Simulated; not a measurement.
# SiNi: response to strain

Aim: deform SiNi (equal xx and yy strain of -2 %) and compute stress, forces and field gradients with LAPW, PAW and all-electron datasets made for the crystal.

Method: DFT PBE, scalar-relativistic.

**1. The starting structure**

Symmetry: Pmmn, No. 59, orthorhombic system. Conventional cell: a = 3.027 Å, b = 3.273 Å, c = 4.698 Å, α = 90.00°, β = 90.00°, γ = 90.00°. Si (site symmetry mm2) is surrounded by 6 Ni at 2.34 to 2.40 Å and 4 Si at 2.68 Å. Ni (site symmetry mm2) is surrounded by 6 Si at 2.34 to 2.40 Å and 4 Ni at 2.67 Å.

Structure file:

```xyz
4
Lattice="3.0266 0.0000 0.0000 0.0000 3.2735 0.0000 0.0000 0.0000 4.6978" Properties=species:S:1:pos:R:3 pbc="T T T"
Si    1.5133    1.6367    3.9569
Si    0.0000    0.0000    0.7408
Ni    1.5133    1.6367    1.6171
Ni    0.0000    0.0000    3.0807
```

Atoms are numbered in the order of the input: Si1, Si2, Ni3, Ni4.

**2. After the deformation**

Space group Pmmn before, Pmmn after.

**3. Full-potential LAPW**

input.yaml

```yaml
crystal:
  lattice:
    - [2.9660876, 0.0, 0.0]
    - [0.0, 3.20803, 0.0]
    - [0.0, 0.0, 4.69776]
  atoms:
    - { symbol: Si, position: [0.5, 0.5, 0.8423] }
    - { symbol: Si, position: [0.0, 0.0, 0.1577] }
    - { symbol: Ni, position: [0.5, 0.5, 0.34422], spin: 1.5 }
    - { symbol: Ni, position: [0.0, 0.0, 0.65578], spin: 1.5 }
magnetization:
  spin_polarized: true
kpoints:
  mp_grid: { grid: [11, 10, 7] }
  band_path:
    path:
      - [0.0, 0.0, 0.0]
      - [0.5, 0.0, 0.0]
      - [0.5, 0.5, 0.0]
      - [0.0, 0.5, 0.0]
      - [0.0, 0.0, 0.0]
      - [0.0, 0.0, 0.5]
      - [0.5, 0.0, 0.5]
      - [0.5, 0.5, 0.5]
      - [0.0, 0.5, 0.5]
    npoints: 5
scf:
  occupations: { method: fermi_dirac, width: 0.05 }
hamiltonian:
  xc: pbe
  pseudopotentials: { kind: all_electron, lapw: { basis_error: 0.001 } }
output:
  forces: true
  stress: true
  eigenvalues: true
```

On the command line:

```console
$ dft run input.yaml --threads 1 --pin off --max-ram 6144MiB --backend cpu --events-out ev --progress --plain --runs-dir out
```

Log, shortened:

```text
LAPW: plane waves up to 8.778 Å⁻¹, error target 1.0e-3 eV per atom; small_component_spin mean_spin; Si in spheres of 1.066 Å, 12 of its electrons in bands, Dirac shells []; Ni in spheres of 1.274 Å, 18 of its electrons in bands, Dirac shells []
[...]
Pseudopotentials: kind: all_electron
Pseudopotential: Si, LAPW, valence charge 12, Koelling and Harmon's equation, gaussian nucleus
Pseudopotential: Ni, LAPW, valence charge 18, Koelling and Harmon's equation, gaussian nucleus
Functional definition: PBE
[...]
Crystal: 4 atoms, lattice volume = 44.701 Å³
Basis set: ecut = 293.55692549954466 eV, 501 PW (Γ), exchange–correlation at level 2
Bands: 38, of which v1, the nominal top of the filled ones, is band 30 counted from 1 (29 counted from 0)
Symmetry: 8 space group operations
Space group: Pmmn (ITA 59), of the structure as read, at distance tolerance 3.5e-5 Å
Magnetic group: BNS 59.405 (UNI 503), of the structure as read, at distance tolerance 3.5e-5 Å
k-points: 144 of 770
[...]
Starting moments: Σ|m| = 3 μB on 2 of 4 sites
[...]
SCF iter   1: F=—  HF=-98552.637144 eV  |F-HF|=—  |Δ(HF+E_count)|=         —  Δρ=5.98e-2 (↑3.96e-2 ↓5.98e-2)  dr2=1.11e0  dr2_m=8.96e-1  M=0.196 μB ∫|m|=0.395 μB  β_m=0.30  ethr=1.85e-3  ⟨swp⟩=2.0  Hψ=76085  notcnv=0
[...]
spin=Collinear: Kerker preconditioning applied to the charge; magnetization (m = ρ↑ − ρ↓) channel mixes plain (no charge-response kernel on spin).
[...]
the basis was enlarged: its passes take 1.3 MiB over the memory plan, 2 of 2 planned eigensolver slots
[...]
SCF iter  13: F=-98552.008854 eV  HF=-98552.008854 eV  |F-HF|=5.82e-11  |Δ(HF+E_count)|=  3.20e-10  Δρ=5.58e-8 (↑5.58e-8 ↓5.26e-8)  dr2=5.64e-12  dr2_m=2.32e-14  M=0.000 μB ∫|m|=0.000 μB  ethr=2.70e-12 (applied; sched 1.00e-12)  ⟨swp⟩=2.0  Hψ=29452  notcnv=0
[...]
WARN: the starting moments were not kept: the SCF closed with an absolute magnetisation of 4.2e-7 μB, where they sum to 3 μB in size (2 sites). That is at most 0.1 of that sum. Measured as dr2_m measures the in/out step, that magnetisation stands 5.1e-15 eV from none, at or under the [...]
NSCF: frozen V_eff on 41 k-points
SCF converged after 13 iterations
Magnetization: 0.0000 μB (30.0000 up, 30.0000 down)
Absolute magnetization: 0.0000 μB (∫|ρ↑−ρ↓|)
Spin contamination: 0.0000 ħ² per cell (⟨S²⟩ above its minimum at these occupations)
Per-site moments (μB) at R_I (Å): [(5.654438695046338e-9, 1.0659715515326753), (5.654438695046338e-9, 1.0659715515326753), (4.584826385212182e-8, 1.2738887144006894), (4.584826385212182e-8, 1.2738887144006894)]
Free energy (F): -98552.008854 eV
[...]
E sigma→0 (E₀):  -98552.003861 eV
Entropy (-TS):   -0.009985 eV (-2.496 meV/atom)
Fermi energy:    17.691448 eV
[...]
--- Forces (eV/Å), atoms counted from 1 ---
  atom   1  Si    -0.00000000    -0.00000000     0.16547639
  atom   2  Si     0.00000000     0.00000000    -0.16547639
  atom   3  Ni    -0.00000000    -0.00000000    -0.09046334
  atom   4  Ni     0.00000000     0.00000000     0.09046334
[...]
--- Stress (GPa, compression-positive) ---
        8.548169       0.000000       0.000000
        0.000000       9.853504       0.000000
        0.000000       0.000000       7.395028
  P = ⅓ Tr σ = 8.5989 GPa (85.989 kbar)
--- Band table (eV; the first three rows and the last of 288) ---
[...]
```

It took 1.7 min on 1 thread of Intel Xeon 6975P-C (Granite Rapids), shared host; peak memory 1.3 GiB.

In short: pressure 8.60 GPa; no gap; largest force 0.165 eV/Å; the start moments died away.

**4. PAW on the default files**

input.yaml

```yaml
crystal:
  lattice:
    - [2.9660876, 0.0, 0.0]
    - [0.0, 3.20803, 0.0]
    - [0.0, 0.0, 4.69776]
  atoms:
    - { symbol: Si, position: [0.5, 0.5, 0.8423] }
    - { symbol: Si, position: [0.0, 0.0, 0.1577] }
    - { symbol: Ni, position: [0.5, 0.5, 0.34422], spin: 1.5 }
    - { symbol: Ni, position: [0.0, 0.0, 0.65578], spin: 1.5 }
magnetization:
  spin_polarized: true
kpoints:
  mp_grid: { grid: [11, 10, 7] }
scf:
  occupations: { method: fermi_dirac, width: 0.05 }
hamiltonian:
  xc: pbe
  pseudopotentials: { kind: paw }
output:
  forces: true
  stress: true
  eigenvalues: true
  efg: { contact_densities: true }
```

On the command line:

```console
$ dft run input.yaml --threads 1 --pin off --max-ram 6144MiB --backend cpu --events-out ev --progress --plain --runs-dir out
```

Log:

```text
Engine: dft
Pseudopotentials: kind: paw
Pseudopotential: Si, paw, valence charge 4, recommended cutoff 420 eV (normal)
Pseudopotential: Ni, paw, valence charge 18, recommended cutoff 420 eV (normal)
[... 1 set-up line as earlier in the session ...]
  parameter kappa = 0.804
  parameter beta = 0.06672455060314922
  exchange = pbe_x(kappa = kappa, mu = beta*pi^2/3)
  correlation = pbe_c(beta = beta)
Crystal: 4 atoms, lattice volume = 44.701 Å³
Basis set: ecut = 420 eV, 885 PW (Γ), exchange–correlation on 40×48×64 points (8 copies of the dense FFT grid, shifted against one another)
Bands: 29, of which v1, the nominal top of the filled ones, is band 22 counted from 1 (21 counted from 0)
[... 2 set-up lines as earlier in the session ...]
Magnetic group: BNS 59.405 (UNI 503), of the structure as read, at distance tolerance 3.5e-5 Å
k-points: 144 of 770
Non-local potential: Si, projectors of the file, l = 0: 2, l = 1: 2, l = 2: 2
Non-local potential: Ni, projectors of the file, l = 0: 3, l = 1: 2, l = 2: 3, l = 3: 1
PAW form: soft (Blöchl's): semilocal exchange-correlation on the pseudo side does not see the compensation charge
PAW one-centre angular grid: Si, 110 points (default); XC on 64 Gauss nodes
PAW one-centre angular grid: Ni, 590 points (default); XC on 64 Gauss nodes
Initial density: superposition of atomic densities (chi_scale 0.1, normalization cell)
Starting moments: Σ|m| = 3 μB on 2 of 4 sites
Initial wavefunctions: pseudopotential atomic-orbital guess
Functional: x = pbe(κ = 0.804, μ = 0.2195149727645171), c = pbe(β = 0.06672455060314922)
SCF iter   1: F=—  HF=-12950.754421 eV  |F-HF|=—  |Δ(HF+E_count)|=         —  Δρ=1.71e-1 (↑1.71e-1 ↓1.06e-1)  dr2=1.78e0  dr2_m=7.61e0  M=0.110 μB ∫|m|=0.357 μB  β_m=0.30  ethr=3.10e-3  ⟨swp⟩=5.8  Hψ=33312  notcnv=0
Mixer restart at iter 1: flushing history
preconditioner: auto → Kerker (q_TF=auto, 2.721 Å⁻¹)  [metal: Δε(μ)=0.004 eV  Ē_g=8.487 eV  σ=0.050 eV  W_gap=0.02  n_scr=16 (ndim 8)  ℏωp=29.4 eV  f_vac=0.000  D(μ)=0.89/eV (n_scr^D=2)]
spin=Collinear: Kerker preconditioning applied to the charge; magnetization (m = ρ↑ − ρ↓) channel mixes plain (no charge-response kernel on spin).
SCF iter   2: F=—  HF=-12950.022263 eV  |F-HF|=—  |Δ(HF+E_count)|=   7.32e-1  Δρ=1.17e-1 (↑8.22e-2 ↓1.17e-1)  dr2=7.68e-1  dr2_m=3.96e0  M=0.106 μB ∫|m|=0.277 μB  β_m=0.55  ethr=3.10e-3  ⟨swp⟩=2.4  Hψ=15237  notcnv=0  defer=411
SCF iter   3: F=—  HF=-12952.504039 eV  |F-HF|=—  |Δ(HF+E_count)|=    2.48e0  Δρ=5.60e-2 (↑5.60e-2 ↓3.44e-2)  dr2=2.47e-1  dr2_m=7.84e-1  M=0.049 μB ∫|m|=0.145 μB  β_m=0.68  ethr=1.75e-3  ⟨swp⟩=3.0  Hψ=17478  notcnv=0  defer=410
SCF iter   4: F=—  HF=-12952.945150 eV  |F-HF|=—  |Δ(HF+E_count)|=   4.41e-1  Δρ=2.54e-2 (↑2.03e-2 ↓2.54e-2)  dr2=8.87e-1  dr2_m=2.81e-3  M=0.001 μB ∫|m|=0.025 μB  β_m=0.70  ethr=5.60e-4  ⟨swp⟩=2.4  Hψ=17354  notcnv=0  defer=433
SCF iter   5: F=—  HF=-12952.808063 eV  |F-HF|=—  |Δ(HF+E_count)|=   1.37e-1  Δρ=4.01e-3 (↑3.47e-3 ↓4.01e-3)  dr2=1.26e-2  dr2_m=8.33e-5  M=-0.001 μB ∫|m|=0.003 μB  β_m=0.85  ethr=5.60e-4  ⟨swp⟩=3.0  Hψ=14679  notcnv=0  defer=433
SCF iter   6: F=—  HF=-12952.815458 eV  |F-HF|=—  |Δ(HF+E_count)|=   7.39e-3  Δρ=1.05e-3 (↑1.05e-3 ↓5.27e-4)  dr2=1.08e-3  dr2_m=1.08e-4  M=0.001 μB ∫|m|=0.003 μB  β_m=0.93  ethr=2.87e-5  ⟨swp⟩=2.0  Hψ=15010  notcnv=0  defer=442
SCF iter   7: F=—  HF=-12952.815589 eV  |F-HF|=—  |Δ(HF+E_count)|=   1.31e-4  Δρ=3.88e-4 (↑3.88e-4 ↓2.91e-4)  dr2=1.44e-4  dr2_m=1.23e-6  M=0.000 μB ∫|m|=0.001 μB  β_m=0.96  ethr=2.46e-6  ⟨swp⟩=2.5  Hψ=12636  notcnv=0  defer=442
SCF iter   8: F=—  HF=-12952.815622 eV  |F-HF|=—  |Δ(HF+E_count)|=   3.32e-5  Δρ=6.51e-5 (↑6.51e-5 ↓5.72e-5)  dr2=5.44e-6  dr2_m=1.14e-8  M=0.000 μB ∫|m|=0.000 μB  β_m=0.98  ethr=3.26e-7  ⟨swp⟩=2.0  Hψ=11325  notcnv=0  defer=442
SCF iter   9: F=—  HF=-12952.815628 eV  |F-HF|=—  |Δ(HF+E_count)|=   6.14e-6  Δρ=1.88e-5 (↑1.51e-5 ↓1.88e-5)  dr2=4.37e-7  dr2_m=1.72e-9  M=-0.000 μB ∫|m|=0.000 μB  β_m=0.99  ethr=1.24e-8  ⟨swp⟩=2.4  Hψ=13644  notcnv=0  defer=442
SCF iter  10: F=—  HF=-12952.815628 eV  |F-HF|=—  |Δ(HF+E_count)|=   5.84e-8  Δρ=1.19e-5 (↑1.15e-5 ↓1.19e-5)  dr2=1.99e-7  dr2_m=1.88e-11  M=-0.000 μB ∫|m|=0.000 μB  β_m=0.99  ethr=9.93e-10  ⟨swp⟩=1.5  Hψ=10060  notcnv=0  defer=442
SCF iter  11: F=—  HF=-12952.815628 eV  |F-HF|=—  |Δ(HF+E_count)|=   1.25e-8  Δρ=3.05e-6 (↑3.05e-6 ↓2.78e-6)  dr2=1.12e-8  dr2_m=8.64e-12  M=-0.000 μB ∫|m|=0.000 μB  β_m=0.91  ethr=4.53e-10  ⟨swp⟩=1.8  Hψ=9956  notcnv=0  defer=442
SCF iter  12: F=-12952.815628 eV  HF=-12952.815628 eV  |F-HF|=3.02e-9  |Δ(HF+E_count)|=   1.13e-9  Δρ=1.54e-6 (↑1.46e-6 ↓1.54e-6)  dr2=3.17e-9  dr2_m=7.78e-13  M=-0.000 μB ∫|m|=0.000 μB  ethr=2.55e-11  ⟨swp⟩=7.2  Hψ=33298  notcnv=0
SCF 1 converged in 12 iterations: F = -12952.815628 eV  dr2 = 3.17e-9
WARN: the starting moments were not kept: the SCF closed with an absolute magnetisation of 8.8e-7 μB, where they sum to 3 μB in size (2 sites). That is at most 0.1 of that sum. Measured as dr2_m measures the in/out step, that magnetisation stands 4.2e-13 eV from none, at or under the dr2_threshold of 1.0e-7 eV: it is no larger than a step whose dr2_m would equal this threshold. The system may hold no moment; this SCF shows only that its start led to no more than that. To try another start: raise the starting moments (crystal.atoms[].spin, magnetization.per_species, magnetization.initial_magnetization, or on a non-collinear deck that types none of these the spinor_matrix: blocks that start its atoms; where the total moment is fixed, keep their sum and leave initial_magnetization as it is; typed ones take the place of any that the run laid by itself, positive ones on a crystal's lanthanoids without a Hubbard term where scf.initial_density.shell_occupations: [] is typed) or, if the notice of its spin-set hold's release reads "site moments contracting" or "site moments show no strong build", lengthen the hold (scf.mixing.spin_hold: { on: { confirm: 4 } }). Each may lead to a state that holds a moment. A second SCF, from the converged charge density, with the starting moments and any scf.initial_density.shell_occupations laid on it anew, would have followed, and was not run: the deck does not ask for one (magnetization.retry_lost_moments is false, the default). To let it run, set magnetization.retry_lost_moments: true and run the deck again, where that key's refused combinations let it; where memory then withholds it, that run's warning says so.
SCF converged after 12 iterations
Magnetization: -0.0000 μB (22.0000 up, 22.0000 down)
Absolute magnetization: 0.0000 μB (∫|ρ↑−ρ↓|, with the PAW one-centre terms)
Spin contamination: 0.0000 ħ² per cell (⟨S²⟩ above its minimum at these occupations)
Per-site moments (μB) at R_I (Å): [(4.542922655470481e-8, 0.9651923740799999), (4.542922644945006e-8, 0.96519237408), (-2.1477897739636241e-7, 0.9651923740799999), (-2.1477897702731172e-7, 0.96519237408)]
Free energy (F): -12952.815628 eV
Harris-Foulkes:  -12952.815628 eV  (|F-HF|=3.02e-9)
Internal energy: -12952.805665 eV  (E = F + TS)
E sigma→0 (E₀):  -12952.810647 eV
Entropy (-TS):   -0.009964 eV (-2.491 meV/atom)
Fermi energy:    16.524858 eV
--- Per-component energies (eV) ---
  E_band       = -582.798963
  E_kinetic    = 660.497002
  E_local      = -8861.688565  (includes V_loc(G=0)·N_el)
  E_nonlocal   = 1321.044572
  E_hartree    = 3838.604372
  E_xc         = -286.429499
  E_vxc        = -320.973754  (∫ρ·V_xc dr)
  E_paw        = -4286.590150  (= ΣΔE_a)
  E_vpaw       = -1058.894985  (= ΣTr[D̂ρ^β])
  E_aug_tail   = 0.001029  (compensation charges beyond the density's cutoff)
  E_ewald      = -5338.244426
  E_smearing   = -0.009964  (= −TS)
  E_closure    = -0.000000  (closes the sum)
  Σ components = -12952.815628   (vs F -12952.815628, Δ=0.00e0)
--- Forces (eV/Å), atoms counted from 1 ---
  atom   1  Si    -0.00000000    -0.00000000     0.16684517
  atom   2  Si     0.00000000     0.00000000    -0.16684517
  atom   3  Ni    -0.00000000     0.00000000    -0.09278094
  atom   4  Ni     0.00000000    -0.00000000     0.09278094
  max |Σ_I F_I| component: 0.00e0 eV/Å
--- Stress (GPa, compression-positive) ---
        8.567524       0.000000       0.000000
        0.000000       9.856136       0.000000
        0.000000       0.000000       7.447030
  P = ⅓ Tr σ = 8.6236 GPa (86.236 kbar)
--- PAW observables at the nuclei: V_zz in 10²¹ V/m², potentials from the cell's mean, atoms counted from 1 ---
  atom   1  Si V_zz =    -2.916062   η = 0.5862   by run symmetry: allowed
            electrostatic potential = -1367.395260 V   contact ρ = 12810.839401 e/Å³   contact ρ_s (e/Å³): all electrons -0.000000, valence -0.000000
  atom   2  Si V_zz =    -2.916062   η = 0.5862   by run symmetry: allowed
            electrostatic potential = -1367.395260 V   contact ρ = 12810.839401 e/Å³   contact ρ_s (e/Å³): all electrons -0.000000, valence -0.000000
  atom   3  Ni V_zz =    -0.755952   η = 0.6532   by run symmetry: allowed
            electrostatic potential = -3574.573915 V   contact ρ = 130404.252966 e/Å³   contact ρ_s (e/Å³): all electrons -0.000000, valence -0.000001
  atom   4  Ni V_zz =    -0.755952   η = 0.6532   by run symmetry: allowed
            electrostatic potential = -3574.573915 V   contact ρ = 130404.252966 e/Å³   contact ρ_s (e/Å³): all electrons -0.000000, valence -0.000001
--- Band table (eV; the first three rows and the last of 288) ---
  k-point 0 ↑: bands = ["-87.5146", "-87.5040", "-48.0278", "-47.9963", "-47.9250", "-47.8843", "-47.8501", "-47.8169", "2.2902", "8.0929", "9.6860", "12.1422", "12.8531", "13.4335", "13.5879", "13.6605", "13.7516", "13.8552", "14.1427", "14.4877", "14.5495", "15.5397", "17.4817", "19.7432", "21.8052", "22.0617", "23.6098", "24.5501", "24.7324"]
  k-point 1 ↑: bands = ["-87.5146", "-87.5040", "-48.0277", "-47.9965", "-47.9250", "-47.8844", "-47.8501", "-47.8169", "2.3995", "7.4200", "10.1310", "12.1835", "12.8286", "13.4416", "13.5955", "13.7009", "13.7386", "13.7897", "14.0676", "14.4792", "14.8978", "15.8557", "17.7136", "19.6779", "21.3659", "21.7621", "23.0355", "23.7901", "25.4738"]
  k-point 2 ↑: bands = ["-87.5146", "-87.5040", "-48.0276", "-47.9968", "-47.9250", "-47.8844", "-47.8501", "-47.8169", "2.6946", "6.3750", "10.6266", "12.2815", "12.7672", "13.4672", "13.5647", "13.5838", "13.6132", "13.8398", "13.9079", "14.4596", "16.1381", "16.6087", "18.3220", "19.5314", "20.1288", "21.6709", "21.9331", "22.4002", "25.8303"]
  k-point 143 ↓: bands = ["-87.5082", "-87.5082", "-48.0107", "-48.0107", "-47.9173", "-47.9173", "-47.8403", "-47.8403", "8.8105", "8.8105", "9.7943", "9.7943", "11.6386", "11.6386", "12.7548", "12.7548", "13.4962", "13.4962", "14.4847", "14.4847", "14.9632", "14.9632", "16.2668", "16.2668", "17.8063", "17.8063", "24.0058", "24.0058", "25.2708"]
```

It took 15 s on 1 thread of Intel Xeon 6975P-C (Granite Rapids), shared host; peak memory 0.62 GiB.

In short: pressure 8.62 GPa; no gap; largest force 0.167 eV/Å; the start moments died away; Vzz Si1 -2.92 (η = 0.59), Ni3 -0.76 (η = 0.65) (10²¹ V/m²).

(Continued in part 2 of 2.)
